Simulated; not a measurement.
**AlN: a point defect seen from the nuclei (Sb on an N site)**

How do the nuclei near a point defect see it? The defect is Sb on an N site in AlN (cell charge 0), first unrelaxed. The cell is a supercell built from an entry of the Crystallography Open Database (COD) (the entry's cell lengths or inner coordinates differ somewhat from later room-temperature determinations). Planned: a single point, then a relaxation, then a check of chi_scale.

The COD entry's cell or inner coordinates are ideal or old and differ from later refinements, so a difference from it is no clean test against experiment.

Computed with an electronic-structure code (DFT, PBE, plane-wave PAW, default files, scalar-relativistic, as far as a step names no other, unless a step's input says otherwise).

### 1 Starting point

It takes space group P3m1 (No. 156, trigonal). The conventional cell has a = 6.226 Å, b = 6.226 Å, c = 9.962 Å, α = 90.00°, β = 90.00°, γ = 120.00°. Al (site symmetry 3m) has 1 Sb at 1.89 Å and 3 N at 1.89 Å as nearest neighbours. Around Al (site symmetry 3m) lie 4 N at 1.89 Å. Around Al (site symmetry m) lie 4 N at 1.89 Å. Around Al (site symmetry m) lie 3 N at 1.89 Å and 1 Sb at 1.89 Å. Only part of the 16 independent sites is listed.

As a file:

```
CELL_PARAMETERS angstrom
6.22600 0.00000 0.00000
-3.11300 5.39187 0.00000
0.00000 0.00000 9.96200
ATOMIC_POSITIONS crystal
Al 0.16667 0.33333 0.00000
Al 0.16667 0.33333 0.50000
Al 0.16667 0.83333 0.00000
Al 0.16667 0.83333 0.50000
Al 0.66667 0.33333 0.00000
Al 0.66667 0.33333 0.50000
Al 0.66667 0.83333 0.00000
Al 0.66667 0.83333 0.50000
Al 0.33333 0.16667 0.25000
Al 0.33333 0.16667 0.75000
Al 0.33333 0.66667 0.25000
Al 0.33333 0.66667 0.75000
Al 0.83333 0.16667 0.25000
Al 0.83333 0.16667 0.75000
Al 0.83333 0.66667 0.25000
Al 0.83333 0.66667 0.75000
Sb 0.16667 0.33333 0.19000
N 0.16667 0.33333 0.69000
N 0.16667 0.83333 0.19000
N 0.16667 0.83333 0.69000
N 0.66667 0.33333 0.19000
N 0.66667 0.33333 0.69000
N 0.66667 0.83333 0.19000
N 0.66667 0.83333 0.69000
N 0.33333 0.16667 0.44000
N 0.33333 0.16667 0.94000
N 0.33333 0.66667 0.44000
N 0.33333 0.66667 0.94000
N 0.83333 0.16667 0.44000
N 0.83333 0.16667 0.94000
N 0.83333 0.66667 0.44000
N 0.83333 0.66667 0.94000
```

Atom 17 of the input is the impurity.

### 2 Single point at the given positions

input.yaml

```yaml
crystal:
  lattice:
    - [6.226, 0.0, 0.0]
    - [-3.113, 5.391874164, 0.0]
    - [0.0, 0.0, 9.962]
  atoms:
    - { symbol: Al, position: [0.1666666666, 0.3333333334, 0.0] }
    - { symbol: Al, position: [0.1666666666, 0.3333333334, 0.5] }
    - { symbol: Al, position: [0.1666666666, 0.8333333334, 0.0] }
    - { symbol: Al, position: [0.1666666666, 0.8333333334, 0.5] }
    - { symbol: Al, position: [0.6666666666, 0.3333333334, 0.0] }
    - { symbol: Al, position: [0.6666666666, 0.3333333334, 0.5] }
    - { symbol: Al, position: [0.6666666666, 0.8333333334, 0.0] }
    - { symbol: Al, position: [0.6666666666, 0.8333333334, 0.5] }
    - { symbol: Al, position: [0.3333333334, 0.1666666666, 0.25] }
    - { symbol: Al, position: [0.3333333334, 0.1666666666, 0.75] }
    - { symbol: Al, position: [0.3333333334, 0.6666666666, 0.25] }
    - { symbol: Al, position: [0.3333333334, 0.6666666666, 0.75] }
    - { symbol: Al, position: [0.8333333334, 0.1666666666, 0.25] }
    - { symbol: Al, position: [0.8333333334, 0.1666666666, 0.75] }
    - { symbol: Al, position: [0.8333333334, 0.6666666666, 0.25] }
    - { symbol: Al, position: [0.8333333334, 0.6666666666, 0.75] }
    - { symbol: Sb, position: [0.1666666666, 0.3333333334, 0.19] }
    - { symbol: "N", position: [0.1666666666, 0.3333333334, 0.69] }
    - { symbol: "N", position: [0.1666666666, 0.8333333334, 0.19] }
    - { symbol: "N", position: [0.1666666666, 0.8333333334, 0.69] }
    - { symbol: "N", position: [0.6666666666, 0.3333333334, 0.19] }
    - { symbol: "N", position: [0.6666666666, 0.3333333334, 0.69] }
    - { symbol: "N", position: [0.6666666666, 0.8333333334, 0.19] }
    - { symbol: "N", position: [0.6666666666, 0.8333333334, 0.69] }
    - { symbol: "N", position: [0.3333333334, 0.1666666666, 0.44] }
    - { symbol: "N", position: [0.3333333334, 0.1666666666, 0.94] }
    - { symbol: "N", position: [0.3333333334, 0.6666666666, 0.44] }
    - { symbol: "N", position: [0.3333333334, 0.6666666666, 0.94] }
    - { symbol: "N", position: [0.8333333334, 0.1666666666, 0.44] }
    - { symbol: "N", position: [0.8333333334, 0.1666666666, 0.94] }
    - { symbol: "N", position: [0.8333333334, 0.6666666666, 0.44] }
    - { symbol: "N", position: [0.8333333334, 0.6666666666, 0.94] }
kpoints:
  mp_grid: { grid: [4, 4, 2] }
scf:
  occupations: { method: fermi_dirac, width: 0.01 }
hamiltonian:
  xc: pbe
  pseudopotentials: { kind: paw }
output:
  forces: true
  stress: true
  populations: true
  efg:
    quadrupole_moments_barn: { Al: 0.1466, Sb: -0.543, "N": 0.02044 }
    contact_densities: true
```

On the command line:

```console
dft run input.yaml --threads 1 --pin off --max-ram 3072MiB --backend cpu --events-out ev --progress --plain --runs-dir out
```

The log of the run:

```text
Warning: RAYON_NUM_THREADS=1 ignored (pool sized by the plan → 1); use --threads N
Sb: output.efg is read without spin–orbit coupling, which moves field gradients at and beside such atoms by some per cent and up to a factor of two; PAW files take it under magnetization.noncollinear and magnetization.spin_orbit
Engine: dft, aarch64-unknown-linux-gnu
Pseudopotentials: kind: paw
Pseudopotential: Al, paw, valence charge 3, recommended cutoff 420 eV (normal), Al.paw
Pseudopotential: Sb, paw, valence charge 15, recommended cutoff 420 eV (normal), Sb.paw
Pseudopotential: N, paw, valence charge 5, recommended cutoff 420 eV (normal), N.paw
Functional definition: PBE
  parameter kappa = 0.804
  parameter beta = 0.06672455060314922
  exchange = pbe_x(kappa = kappa, mu = beta*pi^2/3)
  correlation = pbe_c(beta = beta)
Crystal: 32 atoms, lattice volume = 334.422 Å³
Basis set: ecut = 420 eV, 6537 PW (Γ), exchange–correlation on 90×90×144 points (8 copies of the dense FFT grid, shifted against one another)
Bands: 101, of which v1, the nominal top of the filled ones, is band 69 counted from 1 (68 counted from 0)
Symmetry: 6 space group operations
Space group: P3m1 (ITA 156), of the structure as read, at distance tolerance 6.9e-5 Å
k-points: 8 of 32 (time reversal used)
Non-local potential: Al, projectors of the file, l = 0: 2, l = 1: 2, l = 2: 1
Non-local potential: Sb, projectors of the file, l = 0: 2, l = 1: 2, l = 2: 2, l = 3: 2
Non-local potential: N, projectors of the file, l = 0: 2, l = 1: 2, l = 2: 1
PAW form: soft (Blöchl's): semilocal exchange-correlation on the pseudo side does not see the compensation charge
PAW one-centre angular grid: Al, 110 points (default); XC on 64 Gauss nodes
PAW one-centre angular grid: Sb, 590 points (default); XC on 64 Gauss nodes
PAW one-centre angular grid: N, 110 points (default); XC on 64 Gauss nodes
Initial density: superposition of atomic densities (neutral atoms: chi_scale 0, normalization atom), corrected by the library's trained network
Initial wavefunctions: pseudopotential atomic-orbital guess
Functional: x = pbe(κ = 0.804, μ = 0.2195149727645171), c = pbe(β = 0.06672455060314922)
SCF iter   1: F=—  HF=-20873.077560 eV  |F-HF|=—  |Δ(HF+E_count)|=         —  Δρ=3.98e-2  dr2=3.25e1  ethr=1.77e-3  ⟨swp⟩=6.5  Hψ=3814  notcnv=0  defer=81
preconditioner: auto → Kerker (q_TF=auto, 2.354 Å⁻¹)  [metal: Δε(μ)=0.016 eV  Ē_g=12.912 eV  σ=0.010 eV  W_gap=0.36  n_scr=72 (ndim 8)  ℏωp=23.0 eV  f_vac=0.000  D(μ)=3.67/eV (n_scr^D=22)]
SCF iter   2: F=—  HF=-20869.731250 eV  |F-HF|=—  |Δ(HF+E_count)|=    3.35e0  Δρ=2.49e-2  dr2=1.77e1  ethr=1.77e-3  ⟨swp⟩=2.0  Hψ=1391  notcnv=0  defer=193
preconditioner: auto → Resta (q_TF=auto, 2.354 Å⁻¹)  ε∞=4.2  [insulator: Δε(μ)=0.318 eV  Ē_g=12.914 eV  σ=0.010 eV  W_gap=1.00  n_scr=72 (ndim 8)  ℏωp=23.0 eV  f_vac=0.000  D(μ)=0.00/eV (n_scr^D=0)  ε∞_Penn≈4.2]
SCF iter   3: F=—  HF=-20865.058170 eV  |F-HF|=—  |Δ(HF+E_count)|=    4.67e0  Δρ=1.36e-2  dr2=2.05e0  ethr=1.77e-3  ⟨swp⟩=3.6  Hψ=1516  notcnv=0  defer=202
SCF iter   4: F=—  HF=-20864.492583 eV  |F-HF|=—  |Δ(HF+E_count)|=   5.66e-1  Δρ=7.08e-3  dr2=2.82e-1  ethr=1.48e-3  ⟨swp⟩=4.4  Hψ=1360  notcnv=0  defer=199
SCF iter   5: F=—  HF=-20864.436551 eV  |F-HF|=—  |Δ(HF+E_count)|=   5.60e-2  Δρ=3.16e-3  dr2=8.54e-2  ethr=2.04e-4  ⟨swp⟩=5.0  Hψ=1544  notcnv=0  defer=210
SCF iter   6: F=—  HF=-20864.415671 eV  |F-HF|=—  |Δ(HF+E_count)|=   2.09e-2  Δρ=1.11e-3  dr2=6.05e-3  ethr=6.19e-5  ⟨swp⟩=4.8  Hψ=1103  notcnv=0  defer=208
SCF iter   7: F=—  HF=-20864.413935 eV  |F-HF|=—  |Δ(HF+E_count)|=   1.74e-3  Δρ=2.92e-4  dr2=2.83e-4  ethr=4.38e-6  ⟨swp⟩=4.6  Hψ=1409  notcnv=0  defer=201
SCF iter   8: F=—  HF=-20864.413947 eV  |F-HF|=—  |Δ(HF+E_count)|=   1.20e-5  Δρ=9.42e-5  dr2=3.34e-5  ethr=2.05e-7  ⟨swp⟩=2.0  Hψ=1164  notcnv=0  defer=200
SCF iter   9: F=—  HF=-20864.412016 eV  |F-HF|=—  |Δ(HF+E_count)|=   1.93e-3  Δρ=3.54e-5  dr2=4.24e-6  ethr=2.42e-8  ⟨swp⟩=2.0  Hψ=1284  notcnv=0  defer=200
SCF iter  10: F=—  HF=-20864.412016 eV  |F-HF|=—  |Δ(HF+E_count)|=   2.30e-8  Δρ=1.00e-5  dr2=2.81e-7  ethr=3.08e-9  ⟨swp⟩=2.0  Hψ=1075  notcnv=0  defer=200
SCF iter  11: F=-20864.412016 eV  HF=-20864.412016 eV  |F-HF|=7.19e-9  |Δ(HF+E_count)|=   1.26e-7  Δρ=3.55e-6  dr2=3.47e-8  ethr=7.25e-11  ⟨swp⟩=19.4  Hψ=6166  notcnv=0
SCF 1 converged in 11 iterations: F = -20864.412016 eV  dr2 = 3.47e-8
SCF converged after 11 iterations
Free energy (F): -20864.412016 eV
Harris-Foulkes:  -20864.412016 eV  (|F-HF|=7.19e-9)
Internal energy: -20864.412016 eV  (E = F + TS)
E sigma→0 (E₀):  -20864.412016 eV
Fermi energy:    10.473443 eV
--- Per-component energies (eV) ---
  E_band       = 154.970362
  E_kinetic    = 2670.376774
  E_local      = -5334.637216  (includes V_loc(G=0)·N_el)
  E_nonlocal   = 1219.208237
  E_hartree    = 2109.273885
  E_xc         = -1723.432173
  E_vxc        = -1767.434513  (∫ρ·V_xc dr)
  E_paw        = -13975.193108  (= ΣΔE_a)
  E_vpaw       = -851.091579  (= ΣTr[D̂ρ^β])
  E_aug_tail   = 0.001453  (compensation charges beyond the density's cutoff)
  E_ewald      = -5830.009868
  E_smearing   = -0.000000  (= −TS)
  E_closure    = -0.000000  (closes the sum)
  Σ components = -20864.412016   (vs F -20864.412016, Δ=0.00e0)
--- Forces (eV/Å), atoms counted from 1 ---
  atom   1  Al    -0.00000000    -0.00000000   -19.39356502
  atom   2  Al    -0.00000000    -0.00000000     0.20536972
  atom   3  Al     0.02743295     0.01583842    -0.21868939
  atom   4  Al     0.06235297     0.03599950    -0.07375982
  atom   5  Al    -0.00000000    -0.03167685    -0.21868939
  atom   6  Al    -0.00000000    -0.07199901    -0.07375982
  atom   7  Al    -0.02743295     0.01583842    -0.21868939
  atom   8  Al    -0.06235297     0.03599950    -0.07375982
  atom   9  Al    15.73221907    -9.08300091     5.99446115
  atom  10  Al     0.04410887    -0.02546627    -0.16622579
  atom  11  Al     0.00000000    18.16600183     5.99446115
  atom  12  Al     0.00000000     0.05093253    -0.16622579
  atom  13  Al   -15.73221907    -9.08300091     5.99446115
  atom  14  Al    -0.04410887    -0.02546627    -0.16622579
  atom  15  Al     0.00000000     0.00000000    -0.05425744
  atom  16  Al     0.00000000     0.00000000    -0.17538152
  atom  17  Sb     0.00000000     0.00000000     1.03226321
  atom  18  N     -0.00000000    -0.00000000     0.13826645
  atom  19  N      0.10840257     0.06258625     0.14510352
  atom  20  N     -0.04270596    -0.02465630     0.14300498
  atom  21  N     -0.00000000    -0.12517251     0.14510352
  atom  22  N     -0.00000000     0.04931260     0.14300498
  atom  23  N     -0.10840257     0.06258625     0.14510352
  atom  24  N      0.04270596    -0.02465630     0.14300498
  atom  25  N      0.26345831    -0.15210773     0.46221725
  atom  26  N      0.17541926    -0.10127836    -0.28948089
  atom  27  N      0.00000000     0.30421546     0.46221725
  atom  28  N      0.00000000     0.20255672    -0.28948089
  atom  29  N     -0.26345831    -0.15210773     0.46221725
  atom  30  N     -0.17541926    -0.10127836    -0.28948089
  atom  31  N      0.00000000     0.00000000     0.08022470
  atom  32  N      0.00000000     0.00000000     0.17690854
  max |Σ_I F_I| component: 2.78e-4 eV/Å
--- Stress (GPa, compression-positive) ---
       29.676159       0.000000       0.000000
        0.000000      29.676159       0.000000
        0.000000       0.000000      31.387141
  P = ⅓ Tr σ = 30.2465 GPa (302.465 kbar)
--- PAW observables at the nuclei: V_zz in 10²¹ V/m², potentials from the cell's mean, atoms counted from 1 ---
  atom   1  Al V_zz =    -4.120919   η = 0.0000   by run symmetry: allowed   C_q = -14.6077 MHz
            electrostatic potential = -1233.011204 V   contact ρ = 10084.693951 e/Å³
  atom   2  Al V_zz =    +0.306690   η = 0.0000   by run symmetry: allowed   C_q = +1.0871 MHz
            electrostatic potential = -1232.450832 V   contact ρ = 10081.675197 e/Å³
  atom   3  Al V_zz =    +0.253225   η = 0.0280   by run symmetry: allowed   C_q = +0.8976 MHz
            electrostatic potential = -1232.414621 V   contact ρ = 10081.562539 e/Å³
  atom   4  Al V_zz =    +0.270926   η = 0.2642   by run symmetry: allowed   C_q = +0.9604 MHz
            electrostatic potential = -1232.464588 V   contact ρ = 10081.550858 e/Å³
  atom   5  Al V_zz =    +0.253225   η = 0.0280   by run symmetry: allowed   C_q = +0.8976 MHz
            electrostatic potential = -1232.414621 V   contact ρ = 10081.562539 e/Å³
  atom   6  Al V_zz =    +0.270926   η = 0.2642   by run symmetry: allowed   C_q = +0.9604 MHz
            electrostatic potential = -1232.464588 V   contact ρ = 10081.550858 e/Å³
  atom   7  Al V_zz =    +0.253225   η = 0.0280   by run symmetry: allowed   C_q = +0.8976 MHz
            electrostatic potential = -1232.414621 V   contact ρ = 10081.562539 e/Å³
  atom   8  Al V_zz =    +0.270926   η = 0.2642   by run symmetry: allowed   C_q = +0.9604 MHz
            electrostatic potential = -1232.464588 V   contact ρ = 10081.550858 e/Å³
  atom   9  Al V_zz =    -4.300513   η = 0.1079   by run symmetry: allowed   C_q = -15.2443 MHz
            electrostatic potential = -1233.084877 V   contact ρ = 10084.897798 e/Å³
  atom  10  Al V_zz =    +0.228689   η = 0.0180   by run symmetry: allowed   C_q = +0.8107 MHz
            electrostatic potential = -1232.479332 V   contact ρ = 10081.585554 e/Å³
  atom  11  Al V_zz =    -4.300513   η = 0.1079   by run symmetry: allowed   C_q = -15.2443 MHz
            electrostatic potential = -1233.084877 V   contact ρ = 10084.897806 e/Å³
  atom  12  Al V_zz =    +0.228689   η = 0.0180   by run symmetry: allowed   C_q = +0.8107 MHz
            electrostatic potential = -1232.479332 V   contact ρ = 10081.585554 e/Å³
  atom  13  Al V_zz =    -4.300513   η = 0.1079   by run symmetry: allowed   C_q = -15.2443 MHz
            electrostatic potential = -1233.084877 V   contact ρ = 10084.897798 e/Å³
  atom  14  Al V_zz =    +0.228689   η = 0.0180   by run symmetry: allowed   C_q = +0.8107 MHz
            electrostatic potential = -1232.479332 V   contact ρ = 10081.585554 e/Å³
  atom  15  Al V_zz =    +0.213230   η = 0.0000   by run symmetry: allowed   C_q = +0.7559 MHz
            electrostatic potential = -1232.421839 V   contact ρ = 10081.601945 e/Å³
  atom  16  Al V_zz =    +0.295563   η = 0.0000   by run symmetry: allowed   C_q = +1.0477 MHz
            electrostatic potential = -1232.463959 V   contact ρ = 10081.575396 e/Å³
  atom  17  Sb V_zz =    +1.680196   η = 0.0000   by run symmetry: allowed   C_q = -22.0604 MHz
            electrostatic potential = -8409.698282 V   contact ρ = 1350106.037791 e/Å³
  atom  18  N  V_zz =    -0.020193   η = 0.0000   by run symmetry: allowed   C_q = -0.0100 MHz
            electrostatic potential = -517.829277 V   contact ρ = 1412.644187 e/Å³
  atom  19  N  V_zz =    -0.679074   η = 0.1280   by run symmetry: allowed   C_q = -0.3356 MHz
            electrostatic potential = -517.893761 V   contact ρ = 1412.790508 e/Å³
  atom  20  N  V_zz =    -0.040474   η = 0.7984   by run symmetry: allowed   C_q = -0.0200 MHz
            electrostatic potential = -517.853205 V   contact ρ = 1412.656028 e/Å³
  atom  21  N  V_zz =    -0.679074   η = 0.1280   by run symmetry: allowed   C_q = -0.3356 MHz
            electrostatic potential = -517.893761 V   contact ρ = 1412.790508 e/Å³
  atom  22  N  V_zz =    -0.040474   η = 0.7984   by run symmetry: allowed   C_q = -0.0200 MHz
            electrostatic potential = -517.853205 V   contact ρ = 1412.656028 e/Å³
  atom  23  N  V_zz =    -0.679074   η = 0.1280   by run symmetry: allowed   C_q = -0.3356 MHz
            electrostatic potential = -517.893761 V   contact ρ = 1412.790508 e/Å³
  atom  24  N  V_zz =    -0.040474   η = 0.7984   by run symmetry: allowed   C_q = -0.0200 MHz
            electrostatic potential = -517.853205 V   contact ρ = 1412.656028 e/Å³
  atom  25  N  V_zz =    -0.413237   η = 0.0652   by run symmetry: allowed   C_q = -0.2042 MHz
            electrostatic potential = -517.883061 V   contact ρ = 1412.738921 e/Å³
  atom  26  N  V_zz =    -0.442546   η = 0.2815   by run symmetry: allowed   C_q = -0.2187 MHz
            electrostatic potential = -517.861331 V   contact ρ = 1412.763467 e/Å³
  atom  27  N  V_zz =    -0.413237   η = 0.0652   by run symmetry: allowed   C_q = -0.2042 MHz
            electrostatic potential = -517.883061 V   contact ρ = 1412.738921 e/Å³
  atom  28  N  V_zz =    -0.442546   η = 0.2815   by run symmetry: allowed   C_q = -0.2187 MHz
            electrostatic potential = -517.861331 V   contact ρ = 1412.763467 e/Å³
  atom  29  N  V_zz =    -0.413237   η = 0.0652   by run symmetry: allowed   C_q = -0.2042 MHz
            electrostatic potential = -517.883061 V   contact ρ = 1412.738921 e/Å³
  atom  30  N  V_zz =    -0.442546   η = 0.2815   by run symmetry: allowed   C_q = -0.2187 MHz
            electrostatic potential = -517.861331 V   contact ρ = 1412.763467 e/Å³
  atom  31  N  V_zz =    -0.064951   η = 0.0000   by run symmetry: allowed   C_q = -0.0321 MHz
            electrostatic potential = -517.817288 V   contact ρ = 1412.639778 e/Å³
  atom  32  N  V_zz =    -0.080313   η = 0.0000   by run symmetry: allowed   C_q = -0.0397 MHz
            electrostatic potential = -517.793133 V   contact ρ = 1412.652028 e/Å³
--- Band table (eV; the first three rows and the last of 8) ---
  k-point 0: bands = ["-20.7775", "-20.7697", "-20.7697", "-20.5412", "-20.5412", "-7.2020", "-6.2786", "-6.2525", "-5.1823", "-5.1823", "-5.1102", "-4.9661", "-4.8095", "-4.8036", "-4.8036", "-4.7928", "-4.7928", "-4.5842", "-4.4829", "-4.4829", "-2.8701", "1.6997", "1.7476", "1.7476", "2.3093", "2.4335", "2.4335", "2.4477", "2.5801", "2.5801", "2.6814", "3.7990", "3.7990", "3.9485", "4.5236", "4.6487", "4.6487", "4.6955", "4.8996", "5.8925", "5.9785", "5.9785", "6.1803", "6.1803", "6.3295", "6.5112", "6.5681", "6.5681", "6.5900", "6.5987", "6.5987", "6.6775", "6.6775", "6.7420", "6.7420", "6.7442", "7.0583", "7.2319", "7.2319", "7.3439", "7.4205", "7.4205", "7.4974", "7.4974", "7.7452", "7.7452", "8.3074", "8.5700", "8.5700", "12.4666", "12.5876", "12.5876", "13.0278", "13.0278", "13.2605", "13.4850", "13.6571", "13.6571", "13.7066", "13.7066", "13.8702", "14.0928", "14.5857", "14.6881", "15.1950", "15.9802", "15.9802", "16.6909", "16.9376", "16.9376", "17.0738", "17.0808", "17.0808", "17.7195", "18.0717", "18.2216", "18.3322", "18.3322", "18.4807", "18.6138", "18.6138"]
[... 3 lines left out ...]
--- Löwdin populations: 32 sites ---
  site symbol       q [e]
     0     Al      2.0688
     1     Al      1.9172
     2     Al      1.9081
     3     Al      1.9034
     4     Al      1.9081
     5     Al      1.9034
     6     Al      1.9081
     7     Al      1.9034
     8     Al      2.0655
     9     Al      1.9038
    10     Al      2.0655
    11     Al      1.9038
    12     Al      2.0655
    13     Al      1.9038
    14     Al      1.9071
    15     Al      1.9031
    16     Sb     15.2761
    17      N      6.0324
    18      N      6.0336
    19      N      6.0330
    20      N      6.0336
    21      N      6.0330
    22      N      6.0336
    23      N      6.0330
    24      N      6.0345
    25      N      6.0322
    26      N      6.0345
    27      N      6.0322
    28      N      6.0345
    29      N      6.0322
    30      N      6.0336
    31      N      6.0331
  spilling = 0.007875 (of n_electrons = 138.000000)
```

It took 51 s on 1 thread of Arm Neoverse V1, shared host; peak memory 0.66 GiB.

At the end: gap on the mesh 3.80 eV, largest force 19.394 eV/Å, pressure 30.2 GPa.

Like atoms gathered into sites: 11 of 16, those nearest the defect, the farthest of each element and the two largest gradients.

```csv
site,atoms,distance from the defect (Å),V_zz (10²¹ V/m²),η,C_Q (MHz)
Sb,17,0.00,1.68,0.00,-22.1 (¹²¹Sb)
Al1,1,1.89,-4.12,0.00,-14.6 (²⁷Al)
Al9,"9, 11, 13",1.89,-4.30,0.11,-15.2 (²⁷Al)
N25,"25, 27, 29",3.07,-0.41,0.07,-0.204 (¹⁴N)
N26,"26, 28, 30",3.07,-0.44,0.28,-0.219 (¹⁴N)
Al2,2,3.09,0.31,0.00,1.09 (²⁷Al)
N19,"19, 21, 23",3.11,-0.68,0.13,-0.336 (¹⁴N)
Al3,"3, 5, 7",3.64,0.25,0.03,0.898 (²⁷Al)
Al15,15,3.64,0.21,0.00,0.756 (²⁷Al)
Al16,16,5.67,0.30,0.00,1.05 (²⁷Al)
N20,"20, 22, 24",5.87,-0.040,0.80,-0.020 (¹⁴N)
```

V_zz is the principal component of the electric field gradient with the largest magnitude, η = (V_xx − V_yy)/V_zz and C_Q = eQV_zz/h. Quadrupole moments are those of Pyykkö's year-2017 table.

Direction of the V_zz axis (Cartesian unit vector):

```csv
site,atom,x,y,z
Al1,1,0.00,0.00,1.00
Al2,2,0.00,0.00,1.00
Al3,3,0.00,0.00,1.00
Al4,4,-0.05,-0.03,1.00
Al9,9,0.82,-0.48,0.31
Al10,10,-0.10,0.06,0.99
Al15,15,0.00,0.00,1.00
Al16,16,0.00,0.00,1.00
Sb,17,0.00,0.00,1.00
N19,19,-0.50,0.87,0.00
```

[end of part 1 of 3]
